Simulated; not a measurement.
**YMg7 and its elements: formation energy from the elements, by script**

Wanted for YMg7 and its elements: a formation energy from the elements.

All numbers are computed with the Python package of the program. Level of theory: DFT r2SCAN, plane waves, PAW.

### 1 The structure

YMg7 Fm-3m: Symmetry: Fm-3m, No. 225, cubic system. Conventional cell: a = 9.287 Å, b = 9.287 Å, c = 9.287 Å, α = 90.00°, β = 90.00°, γ = 90.00°. Y (site symmetry m-3m) is surrounded by 12 Mg at 3.28 Å. Mg (site symmetry m-3m) has 12 Mg at 3.28 Å as nearest neighbours. Around Mg (site symmetry mmm) lie 2 Y at 3.28 Å and 10 Mg at 3.28 Å.

Y P6_3/mmc: Symmetry: P6_3/mmc, No. 194, hexagonal system. The conventional cell has a = 3.647 Å, b = 3.647 Å, c = 5.731 Å, α = 90.00°, β = 90.00°, γ = 120.00°. Around Y (site symmetry -6m2) lie 12 Y at 3.56 to 3.65 Å.

Mg P6_3/mmc: Symmetry: P6_3/mmc, No. 194, hexagonal system. Conventional cell: a = 3.209 Å, b = 3.209 Å, c = 5.210 Å, α = 90.00°, β = 90.00°, γ = 120.00°. Mg (site symmetry -6m2) has 12 Mg at 3.20 to 3.21 Å as nearest neighbours.

Input file ymg7_ymg7.xyz:

```xyz
8
Lattice="0.0 4.643726 4.643726 4.643726 0.0 4.643726 4.643726 4.643726 0.0" Properties=species:S:1:pos:R:3 pbc="T T T"
Y     0.00000000    0.00000000    0.00000000
Mg    4.64372600    4.64372600    4.64372600
Mg    2.32186300    2.32186300    0.00000000
Mg    2.32186300    4.64372600    2.32186300
Mg    4.64372600    2.32186300    2.32186300
Mg    2.32186300    2.32186300    4.64372600
Mg    2.32186300    0.00000000    2.32186300
Mg    0.00000000    2.32186300    2.32186300
```

The script reads ymg7_y.xyz:

```xyz
2
Lattice="3.6474 0.0 0.0 -1.8237 3.15874106 0.0 0.0 0.0 5.7306" Properties=species:S:1:pos:R:3 pbc="T T T"
Y    -0.00000000    2.10582737    1.43265000
Y     1.82370000    1.05291369    4.29795000
```

Input file ymg7_mg.extxyz:

```xyz
2
Lattice="3.2093 0.0 0.0 -1.60465 2.77933533 0.0 0.0 0.0 5.2103" Properties=species:S:1:pos:R:3 pbc="T T T"
Mg   -0.00000000    1.85289022    1.30257500
Mg    1.60465000    0.92644511    3.90772500
```

### 2 Script

File ymg7_formation.py:

```python
# -*- coding: utf-8 -*-
"""Heat of formation of YMg7 at zero temperature, after relaxing atoms and volume at fixed cell shape."""

from collections import Counter

import dft as az
import numpy as np


def compute(name, crystal):
    calc = (
        crystal.calculation()
        .functional(az.Functional.R2SCAN)
        .scf(tolerance=1e-07)
        .basis(620)
        .kpoints(spacing=0.33)
        .occupations("fermi_dirac", width=0.05)
        .stress()  # positive in compression
    )
    calc = calc.relax(force_tolerance=0.01, max_steps=40, fix_cell=["shape"])
    return calc.run(threads=1, pin="off")


def counts(outcome):
    return Counter(site.symbol for site in outcome.lattice.sites)

def formation_energy(outcome, mu):
    n = counts(outcome)
    return (outcome.report["energy_sigma0_ev"] - sum(k * mu[element] for element, k in n.items())) / sum(n.values())


def volume_per_atom(outcome):
    return abs(np.linalg.det(outcome.lattice.cell_ang)) / len(outcome.lattice.sites)

phases = {}
ymg7 = az.Crystal.from_extxyz("ymg7_ymg7.xyz")
phases["YMg7"] = ymg7
y = az.Crystal.from_extxyz("ymg7_y.xyz")
phases["Y"] = y
mg = az.Crystal.from_extxyz("ymg7_mg.extxyz")
phases["Mg"] = mg

done = {name: compute(name, crystal) for name, crystal in phases.items()}

# energy of one atom in its reference phase
references = {"Y": "Y", "Mg": "Mg"}
mu = {element: done[name].report["energy_sigma0_ev"] / len(done[name].lattice.sites) for element, name in references.items()}

target = done["YMg7"]
heat = formation_energy(target, mu)
n = counts(target)
print("cell content:", dict(n), " volume", round(volume_per_atom(target), 3), "A^3/atom")
print("formation energy", round(heat, 4), "eV/atom,", round(heat * sum(n.values()), 4), "eV per cell")
print("bound against the elements" if heat < 0 else "unbound against the elements")
```

### 3 The calls as engine input

The engine receives this input (first run):

```yaml
crystal:
  lattice:
    - [0.0, 4.643726, 4.643726]
    - [4.643726, 0.0, 4.643726]
    - [4.643726, 4.643726, 0.0]
  atoms:
    - { symbol: "Y", position: [0.0, 0.0, 0.0] }
    - { symbol: Mg, position: [0.5, 0.5, 0.5] }
    - { symbol: Mg, position: [0.0, 0.0, 0.5] }
    - { symbol: Mg, position: [0.5, 0.0, 0.5] }
    - { symbol: Mg, position: [0.0, 0.5, 0.5] }
    - { symbol: Mg, position: [0.5, 0.5, 0.0] }
    - { symbol: Mg, position: [0.0, 0.5, 0.0] }
    - { symbol: Mg, position: [0.5, 0.0, 0.0] }
basis:
  ecutwfc: 620.0
kpoints:
  mp_grid:
    kspacing: 0.33
hamiltonian:
  xc: r2scan
scf:
  convergence:
    dr2_threshold: 1.0e-07
  occupations:
    method: fermi_dirac
    width: 0.05
relax:
  f_tol: 0.01
  max_steps: 40
  cell:
    fix: [shape]
output:
  stress: true
```

### 4 The run

Command:

```sh
python ymg7_formation.py
```

Standard output:

```text
DeckWarning: relax.cell: scf.convergence.dr2_threshold = 1e-7 eV (the SCF's general default) is looser than the 8e-10 eV advised for a relaxation that steers and ends on the stress (1e-10 eV for each atom of the cell: 8). What an SCF threshold leaves in a stress goes as its square root, and in the free energy as the threshold itself, and one threshold admits the most on a small cell: of the [...]
DeckWarning: relax.cell: scf.convergence.dr2_threshold = 1e-7 eV (the SCF's general default) is looser than the 2e-10 eV advised for a relaxation that steers and ends on the stress (1e-10 eV for each atom of the cell: 2). What an SCF threshold leaves in a stress goes as its square root, and in the free energy as the threshold itself, and one threshold admits the most on a small cell: of the [...]
cell content: {<Element.Y: 'Y'>: 1, <Element.MG: 'Mg'>: 7}  volume 24.707 A^3/atom
formation energy 0.0303 eV/atom, 0.2422 eV per cell
unbound against the elements
```

(Warnings from the package without file and line, shortened.)

It took 65 s on 1 thread of Arm Neoverse V1, shared host; peak memory 1.2 GiB.

### 5 What changed from run to run

The engine's inputs for the other runs:

Run 2, against run 1:

```diff
@@ -3,3 +3,3 @@
-    - [0.0, 4.643726, 4.643726]
-    - [4.643726, 0.0, 4.643726]
-    - [4.643726, 4.643726, 0.0]
+    - [3.6474, 0.0, 0.0]
+    - [-1.8237, 3.15874106, 0.0]
+    - [0.0, 0.0, 5.7306]
@@ -7,8 +7,2 @@
-    - { symbol: "Y", position: [0.0, 0.0, 0.0] }
-    - { symbol: Mg, position: [0.5, 0.5, 0.5] }
-    - { symbol: Mg, position: [0.0, 0.0, 0.5] }
-    - { symbol: Mg, position: [0.5, 0.0, 0.5] }
-    - { symbol: Mg, position: [0.0, 0.5, 0.5] }
-    - { symbol: Mg, position: [0.5, 0.5, 0.0] }
-    - { symbol: Mg, position: [0.0, 0.5, 0.0] }
-    - { symbol: Mg, position: [0.5, 0.0, 0.0] }
+    - { symbol: "Y", position: [0.333333332805697, 0.666666665611394, 0.25] }
+    - { symbol: "Y", position: [0.666666667194303, 0.3333333343886061, 0.75] }
```

Run 3, against run 1:

```diff
@@ -3,3 +3,3 @@
-    - [0.0, 4.643726, 4.643726]
-    - [4.643726, 0.0, 4.643726]
-    - [4.643726, 4.643726, 0.0]
+    - [3.2093, 0.0, 0.0]
+    - [-1.60465, 2.77933533, 0.0]
+    - [0.0, 0.0, 5.2103]
@@ -7,8 +7,2 @@
-    - { symbol: "Y", position: [0.0, 0.0, 0.0] }
-    - { symbol: Mg, position: [0.5, 0.5, 0.5] }
-    - { symbol: Mg, position: [0.0, 0.0, 0.5] }
-    - { symbol: Mg, position: [0.5, 0.0, 0.5] }
-    - { symbol: Mg, position: [0.0, 0.5, 0.5] }
-    - { symbol: Mg, position: [0.5, 0.5, 0.0] }
-    - { symbol: Mg, position: [0.0, 0.5, 0.0] }
-    - { symbol: Mg, position: [0.5, 0.0, 0.0] }
+    - { symbol: Mg, position: [0.3333333333333333, 0.6666666666666666, 0.25] }
+    - { symbol: Mg, position: [0.6666666666666666, 0.3333333333333333, 0.75] }
```

### 6 The engine's runs

From the records of these 3 runs:

```csv
run,system,space group at the end,energy (eV/atom),from the elements (meV/atom),final volume (Å³/atom),SCF cycles in all,CPU time (s)
1,YMg7 (8 atoms),Fm-3m,-2168.0445,30.3,24.71,14,39
2,Y (2 atoms),P6_3/mmc,-3859.7141,0.0,33.49,15,15
3,Mg (2 atoms),P6_3/mmc,-1926.4120,0.0,22.74,15,10
```

Energies are extrapolated to zero smearing width, as in the script. Totals carry meaning only in balanced differences at one level of theory.

### 7 Path of the relaxation of run 2

The steps of the relaxation:

| step | E - E(step 1) (eV/cell) | largest force component (eV/Å) | pressure (GPa) | volume (Å³) |
| --- | --- | --- | --- | --- |
| 1 | 0.0000 | 0.0000 | 0.62 | 66.02 |
| 2 | -0.0017 | 0.0000 | -0.06 | 67.07 |
| 3 | -0.0018 | 0.0000 | 0.00 | 66.98 |
| 4 | -0.0018 | 0.0000 | 0.00 | 66.98 |

Step 1 is the start. Step 4 repeats the geometry before it on a plane-wave basis chosen anew for that cell, so its energy need not be comparable with the rows above.

|  | before | after | change |
| --- | --- | --- | --- |
| a (Å) | 3.647 | 3.665 | +0.5 % |
| b (Å) | 3.647 | 3.665 | +0.5 % |
| c (Å) | 5.731 | 5.758 | +0.5 % |
| volume (Å³/atom) | 33.01 | 33.49 | +1.4 % |
| shortest distance (Å) | 3.556 | 3.573 | +0.5 % |
| space group (0.01 Å) | P6_3/mmc | P6_3/mmc | same |

The run keeps the 24 symmetry operations of the start, so it could not have lowered the symmetry.

### 8 Path of the relaxation of run 3

Relaxation path:

| step | E - E(step 1) (eV/cell) | largest force component (eV/Å) | pressure (GPa) | volume (Å³) |
| --- | --- | --- | --- | --- |
| 1 | 0.0000 | 0.0000 | -0.81 | 46.47 |
| 2 | -0.0026 | 0.0000 | -0.12 | 45.62 |
| 3 | -0.0027 | 0.0000 | 0.00 | 45.48 |
| 4 | -0.0026 | 0.0000 | 0.00 | 45.48 |

Step 1 is the start. Step 4 repeats the geometry before it on a plane-wave basis chosen anew for that cell, so its energy need not be comparable with the rows above.

|  | before | after | change |
| --- | --- | --- | --- |
| a (Å) | 3.209 | 3.186 | -0.7 % |
| b (Å) | 3.209 | 3.186 | -0.7 % |
| c (Å) | 5.210 | 5.173 | -0.7 % |
| volume (Å³/atom) | 23.24 | 22.74 | -2.1 % |
| shortest distance (Å) | 3.197 | 3.174 | -0.7 % |
| space group (0.01 Å) | P6_3/mmc | P6_3/mmc | same |

Forces and stress were held to the start's 24 operations: a distortion of lower symmetry was not tested.

### 9 Outcome

```
                                quantity        value
                           runs compared            3
energy of YMg7 (run 1) from the elements  30 meV/atom
```

No cell tried lies below the elements: the best, YMg7, is 30 meV/atom above them. Temperature and entropy of mixing are left out. In run 2, over 2 moves the cell grew by 1.4 % in volume, and the space group stayed P6_3/mmc. In run 3, over 2 moves the cell shrank by 2.1 % in volume, and the space group stayed P6_3/mmc. For the metals among these cells the mesh is coarse, so their volumes and pressures are rough. Atoms and volume are relaxed with the cell's shape held, which in cells of lower than cubic symmetry can hide stresses and shift volumes. The compound is the structure given, not necessarily its lowest; energies are at zero temperature, with no correction for gases. A semilocal functional's error on such energies is often 0.05 to 0.1 eV an atom, and 0.1 to 0.3 eV against gases such as O2 or F2. Whether this is the phase that is stable at ambient conditions was not tested.
